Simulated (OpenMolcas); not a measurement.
# Au²⁺ among point charges: CASSCF and CASPT2 levels and susceptibility

Aim: the splitting of the states of Au²⁺ in the field of 6 point charges, its lowest levels with spin-orbit coupling and its magnetic susceptibility.

Method: state-averaged CASSCF and CASPT2, spin-orbit coupling by RASSI with atomic mean-field integrals. Code: OpenMolcas 26.06.

### 1 Starting point

| Item | Value |
| --- | --- |
| Species | Au²⁺ (gold, Z = 79, 77 electrons) |
| Basis | ANO-RCC-VDZP [7s6p4d2f], 59 functions |
| Scalar Hamiltonian | DKH2, point nucleus |
| Inactive shells | 1s 2s 2p 3s 3p 3d 4s 4p 4d 4f 5s 5p |
| Active space | 9 electrons in 5 orbitals (5d) |
| Some configurations of this space | 5d⁹ |
| Orbitals | optimised for each spin and parity, averaged over all roots |

Outer shells as boxes (Hund's rule):

5d9
```
5d [↑↓][↑↓][↑↓][↑↓][↑ ]
```

The ion sits among 6 point charges of -1.7 e arranged as a trigonal antiprism (D3d), 2.1 Å from the ion, with a polar angle of 61.9° against the regular 54.74°.

Each step is its own input file, run in one work folder so that later steps find the files of earlier ones. Labels, J, g values, rates, χT and fits are worked out afterwards by a script from the matrices that RASSI stores. The input lists half of the charges; inversion (Group=XYZ) makes the rest.

### 2 Basis and integrals

a.inp

```
&GATEWAY
Coord
1

Au 0.0 0.0 0.0
Basis=ANO-RCC-VDZP
Group=XYZ
NoMove
AngMom=0.0 0.0 0.0
AMFI
XField
3 Angstrom 0
0.000000 1.851624 0.990701 -1.700000
1.603553 -0.925812 0.990701 -1.700000
1.603553 0.925812 -0.990701 -1.700000
&SEWARD
```

The run is started by

```
$ OMP_NUM_THREADS=1 MOLCAS_MEM=1689 MOLCAS_PROJECT=a pymolcas a.inp > a.log
```

Output:

```text
Basis set label: AU.ANO-RCC...7S6P4D2F.

      Electronic valence basis set:
      ------------------
      Associated Effective Charge  79.000000 au
      Associated Actual Charge     79.000000 au
      Nuclear Model: Point charge

      Shell  nPrim  nBasis  Cartesian Spherical Contaminant
         s      24       7        X
         p      21       6        X
         d      15       4                 X
         f      11       2                 X
                  Relativistic Douglas-Kroll-Hess integrals:
                    - DKH order of Hamiltonian: 2
                    - DKH order of Properties : 0
                  Atomic mean-field integrals
```

### 3 CASSCF: doublets of even parity, 5 roots

a.inp

```
&RASSCF
FileOrb=start.orb
Symmetry=1
Spin=2
nActEl=9 0 0
Inactive=15 19
Ras2=5 0
CIRoot=5 5 1
SDav=5
CIMx=300
Iter=120 100
PrWF=0.3
OrbListing=Nothing
MaxOrb=0
>>> COPY $Project.JobIph JOB001
```

The run is started by

```
$ OMP_NUM_THREADS=1 MOLCAS_MEM=1689 MOLCAS_PROJECT=a pymolcas a.inp > a.log
```

start.orb holds the contracted functions of the basis, ordered by shell, or the orbitals of the step before.

Output:

```text
Wave function specifications:
      -----------------------------

      Number of closed shell electrons          68
      Number of electrons in active shells       9
      Max number of holes in RAS1 space          0
      Max nr of electrons in RAS3 space          0
      Number of inactive orbitals               34
      Number of active orbitals                  5
      Number of secondary orbitals              20
      Spin quantum number                      0.5
      State symmetry                             1
Orbital specifications:
      -----------------------

      Symmetry species                           1   2
                                                ag  au
      Frozen orbitals                            0   0
      Inactive orbitals                         15  19
      Active orbitals                            5   0
      RAS1 orbitals                              0   0
      RAS2 orbitals                              5   0
      RAS3 orbitals                              0   0
      Secondary orbitals                         7  13
      Deleted orbitals                           0   0
      Number of basis functions                 27  32
      Number of CSFs                             5
      Number of root(s) required                 5
      Iter CI   SX   CI       RASSCF       Energy    max ROT     max BLB   max BLB  Level Ln srch  Step   QN
          iter iter root      energy       change     param      element    value   shift minimum  type update
 Nr of preliminary CI iterations:   1
      Total energies have been shifted. Add               -18000.00 au
        1   1    7    0  -997.71807390    0.00E+00   8.61E-02   16  23 1  2.64E-01*  0.00   0.00    SX    NO
        2   1    8    0  -997.78785168   -6.98E-02* -4.96E-02   18  25 1 -1.14E-01*  0.11   0.00    SX    NO
        3   1    7    0  -997.80386419   -1.60E-02*  1.99E-02   16  23 1  5.77E-02*  0.04   0.00    SX    NO
        4   1    7    0  -997.80848172   -4.62E-03* -2.04E-02   18  25 1 -3.53E-02*  0.08   0.00    SX    NO
        5   1    7    0  -997.81012518   -1.64E-03* -4.54E-03   17  24 1  2.05E-02*  0.06   0.67    QN   YES
        6   1    6    0  -997.81089247   -7.67E-04* -7.62E-03   18  21 1 -6.44E-03*  0.06   1.15    QN   YES
        7   1    6    0  -997.81097513   -8.27E-05* -4.92E-03   18  21 1 -3.15E-03*  0.06   1.65    LS   YES
        8   1    6    0  -997.81099034   -1.52E-05* -1.60E-03   18  25 1 -1.81E-03*  0.06   1.01    QN   YES
        9   1    6    0  -997.81099769   -7.35E-06*  3.06E-04   16  23 1 -3.19E-04*  0.06   1.21    QN   YES
       10   1    5    0  -997.81099795   -2.61E-07* -5.61E-05   18  22 1  4.71E-05   0.06   1.03    QN   YES
       11   1    4    0  -997.81099795   -4.68E-09   4.49E-05   18  22 1  2.13E-05   0.06   1.69    QN   YES
      Convergence after 11 iterations
       12   1    4    0  -997.81099795   -1.11E-09   4.49E-05   16  26 1 -2.26E-06   0.06   1.69    QN   YES
      Natural orbitals and occupation numbers for root  1
      sym 1:   1.000000   2.000000   2.000000   2.000000   2.000000
      Natural orbitals and occupation numbers for root  2
      sym 1:   2.000000   2.000000   2.000000   2.000000   1.000000
      Natural orbitals and occupation numbers for root  3
      sym 1:   2.000000   1.000000   2.000000   2.000000   2.000000
::    RASSCF root number  1 Total energy: -18997.83912612
::    RASSCF root number  2 Total energy: -18997.83912608
::    RASSCF root number  3 Total energy: -18997.79932054
::    RASSCF root number  4 Total energy: -18997.79932052
::    RASSCF root number  5 Total energy: -18997.77809651
```

### 4 State interaction with spin-orbit coupling

a.inp

```
&RASSI
NrOfJobIphs=1 5
1 2 3 4 5
IphNames
JOB001
EJob
SpinOrbit
DIPRint=1.0
SOCoupling=1000.0
Subsets=2
Property=9
'ANGMOM' 1 'ANGMOM' 2 'ANGMOM' 3 'MLTPL  1' 1 'MLTPL  1' 2 'MLTPL  1' 3
'AMFI' 1 'AMFI' 2 'AMFI' 3
SOProperty=3
'ANGMOM' 1 'ANGMOM' 2 'ANGMOM' 3
```

Output:

```text
SPIN-FREE ENERGIES:
  (Shifted by EMIN (a.u.) =     -18997.8391261176)

 SF State       Relative EMIN(au)   Rel lowest level(eV)    D:o, cm**(-1)      L_eff

     1             0.0000000000        0.0000000000              0.0000         2.0
     2             0.0000000397        0.0000010801              0.0087         2.0
     3             0.0398055736        1.0831648371           8736.3136         2.0
     4             0.0398055996        1.0831655458           8736.3193         2.0
     5             0.0610296053        1.6607001632          13394.4501         2.0
     Dipole printing threshold changed to   1.00000000E+00
Eigenvalues of complex Hamiltonian:
   -----------------------------------
  (Shifted by EMIN (a.u.) =     -18997.8391261176)

 SO State       Relative EMIN(au)   Rel lowest level(eV)    D:o, cm**(-1)     J-value

     1            -0.0209993746        0.0000000000              0.0000         1.3
     2            -0.0209993746        0.0000000000              0.0000         1.3
     3            -0.0049253448        0.4373966330           3527.8418         2.0
     4            -0.0049253448        0.4373966330           3527.8418         2.0
     5             0.0266722359        1.2972106046          10462.7091         2.3
     6             0.0266722359        1.2972106046          10462.7091         2.3
     7             0.0574679286        2.1352040948          17221.5824         1.0
     8             0.0574679286        2.1352040948          17221.5824         1.0
     9             0.0824253730        2.8143307533          22699.1083         1.5
    10             0.0824253730        2.8143307533          22699.1083         1.5
Weights of the five most important spin-orbit-free states for each spin-orbit state.

 SO State  Total energy (au)           Spin-free states, spin, and weights
 -------------------------------------------------------------------------------------------------------
    1        -0.020999       1 0.5  0.4735    2 0.5  0.4735    3 0.5  0.0197    4 0.5  0.0197    5 0.5  0.0137
    2        -0.020999       1 0.5  0.4735    2 0.5  0.4735    3 0.5  0.0197    4 0.5  0.0197    5 0.5  0.0137
    3        -0.004925       2 0.5  0.3326    1 0.5  0.3326    3 0.5  0.1674    4 0.5  0.1674    5 0.5  0.0000
    4        -0.004925       2 0.5  0.3326    1 0.5  0.3326    3 0.5  0.1674    4 0.5  0.1674    5 0.5  0.0000
    5         0.026672       5 0.5  0.3583    3 0.5  0.3168    4 0.5  0.3168    1 0.5  0.0041    2 0.5  0.0041
    6         0.026672       5 0.5  0.3583    3 0.5  0.3168    4 0.5  0.3168    1 0.5  0.0041    2 0.5  0.0041
    7         0.057468       4 0.5  0.3326    3 0.5  0.3326    2 0.5  0.1674    1 0.5  0.1674    5 0.5  0.0000
    8         0.057468       4 0.5  0.3326    3 0.5  0.3326    2 0.5  0.1674    1 0.5  0.1674    5 0.5  0.0000
    9         0.082425       5 0.5  0.6280    4 0.5  0.1635    3 0.5  0.1635    2 0.5  0.0225    1 0.5  0.0225
   10         0.082425       5 0.5  0.6280    4 0.5  0.1635    3 0.5  0.1635    2 0.5  0.0225    1 0.5  0.0225
 -------------------------------------------------------------------------------------------------------
```

Time for these steps: 1.6 s (1 thread of Arm Neoverse V2, shared host).

Spin-free states, with their symmetry labels:

```tsv
state	degeneracy	E (cm-1)	free-ion L (%)
2E	2	0	D (100)
2E	2	8736	D (100)
2A1	1	13394	D (100)
```

With spin-orbit coupling:

```csv
E (cm-1),Degeneracy,Label,2S+1,g
0.0,2,E1/2,2,0.20 0.20 5.30
3528,2,E3/2,2,0.00 0.00 2.89
10463,2,E1/2,2,0.10 2.84 2.84
17222,2,E3/2,2,0.00 0.00 2.25
22699,2,E1/2,2,1.04 1.04 1.19
```

Principal g values are given for doublets only; a zero marks a field direction without first-order Zeeman splitting.

Powder χT (cm³ K/mol): 0.88 at 2 K, 0.88 at 5 K, 0.88 at 10 K, 0.88 at 20 K, 0.89 at 50 K, 0.90 at 100 K, 0.91 at 150 K, 0.92 at 200 K, 0.93 at 250 K, 0.94 at 300 K.

### 5 CASPT2: IPEA 0.25, imaginary shift 0.1 (closed shells correlated: 5s 5p)

a.inp

```
>>> COPY JOB001 $Project.JobIph
&CASPT2
Multistate=5 1 2 3 4 5
NoMult
Frozen=14 16
IPEA=0.25
Imaginary=0.1
MaxIter=60
WThr=0.0 0.3 0.05
PrWF=0.5
NoMix
```

Output:

```text
Orbital specifications:
      -----------------------

      Symmetry species                           1   2
                                                ag  au
      Frozen orbitals                           14  16
      Inactive orbitals                          1   3
      Active orbitals                            5   0
      Secondary orbitals                         7  13
      Deleted orbitals                           0   0
      Number of basis functions                 27  32
Type of calculation                        SS-CASPT2
      Fock operator                              state-specific
      IPEA shift                                 0.25
      Real shift                                 0.00
      Imaginary shift                            0.10
      The input orbitals will be transformed to quasi-canonical
Reference energy:      -18997.8391261176
      E2 (Non-variational):      -0.3092705618
      Shift correction:          -0.0002032059
      E2 (Variational):          -0.3094737677
      Total energy:          -18998.1485998853
      Residual norm:              0.0000001218
      Reference weight:           0.93170
      Contributions to the CASPT2 correlation energy
      Active & Virtual Only:         -0.1949283873
      One Inactive Excited:          -0.0880902513
      Two Inactive Excited:          -0.0262519232
Reference energy:      -18997.8391260779
      E2 (Non-variational):      -0.3095272384
      Shift correction:          -0.0002101740
      E2 (Variational):          -0.3097374124
      Total energy:          -18998.1488634903
      Residual norm:              0.0000001329
      Reference weight:           0.93141
      Contributions to the CASPT2 correlation energy
      Active & Virtual Only:         -0.1950261129
      One Inactive Excited:          -0.0882344250
      Two Inactive Excited:          -0.0262667006
::    CASPT2 Root  1     Total energy: -18998.14859989
::    CASPT2 Root  2     Total energy: -18998.14886349
::    CASPT2 Root  3     Total energy: -18998.10638026
::    CASPT2 Root  4     Total energy: -18998.10601689
::    CASPT2 Root  5     Total energy: -18998.08227292
```

Time for this run: 0.52 s (1 thread of Arm Neoverse V2, shared host).

SS-CASPT2: lowest energy less the reference's lowest, -0.3096 hartree; reference weights 0.931 to 0.933.

States without spin-orbit coupling:

```tsv
state	degeneracy	E (cm-1)	free-ion L (%)
2E	2	0	D (100)
2E	2	9335	D (100)
2A1	1	14586	D (100)
```

With spin-orbit coupling:

```tsv
E (cm-1)	Degeneracy	Label	2S+1	g
0	2	E1/2	2	0.20 0.20 5.28
3680	2	E3/2	2	0.00 0.00 2.82
11220	2	E1/2	2	0.04 2.77 2.77
17590	2	E3/2	2	0.00 0.00 2.22
23610	2	E1/2	2	0.96 0.96 1.24
```

Powder χT (cm³ K/mol): 0.88 at 2 K, 0.88 at 5 K, 0.88 at 10 K, 0.88 at 20 K, 0.89 at 50 K, 0.90 at 100 K, 0.91 at 150 K, 0.92 at 200 K, 0.93 at 250 K, 0.94 at 300 K.

### 6 The methods side by side

A. CASSCF
B. SS-CASPT2, IPEA 0.25, imaginary shift 0.1 (closed shells correlated: 5s 5p)

```tsv
method	ground state	first state of that spin (cm-1)	first gap with spin-orbit (cm-1)	χT at 300 K
A	2E	2E 8736	3527.8	0.94
B	2E	2E 9335	3684.0	0.94
```

### 7 Results

| quantity | value |
| --- | --- |
| method | SS-CASPT2, IPEA 0.25, imaginary shift 0.1 (closed shells correlated: 5s 5p) |
| spin-free ground state | 2E, 2-fold in its orbital part |
| first state of the same spin within the active space | 2E at 9330 cm⁻¹ |
| lowest level | 2-fold E1/2, g = 0.20, 0.20, 5.28 |
| next level | 3684.0 cm⁻¹ |
| χT at 300 K | 0.94 cm³ K/mol |
| effective moment at 300 K | 2.74 μB |

Cost by method:

```tsv
method	time of its own steps	time with the reference
A. CASSCF	1.6 s	1.6 s
B. SS-CASPT2, IPEA 0.25, imaginary shift 0.1, +5s 5p	0.52 s	2.1 s
```

Times are of one thread on a shared host.

The spin-free ground state (2E) comes to 100 % from free-ion D terms and keeps the highest spin of the shell. χT at 300 K is 0.94, against 0.38 cm³ K/mol for the spin alone, so orbital moment adds to it. CASPT2 does not keep the components of a term degenerate, and the means are used. The field of point charges can differ much from that of real complexes. Point charges carry no covalency, so the field is a model and not that of real ligands.
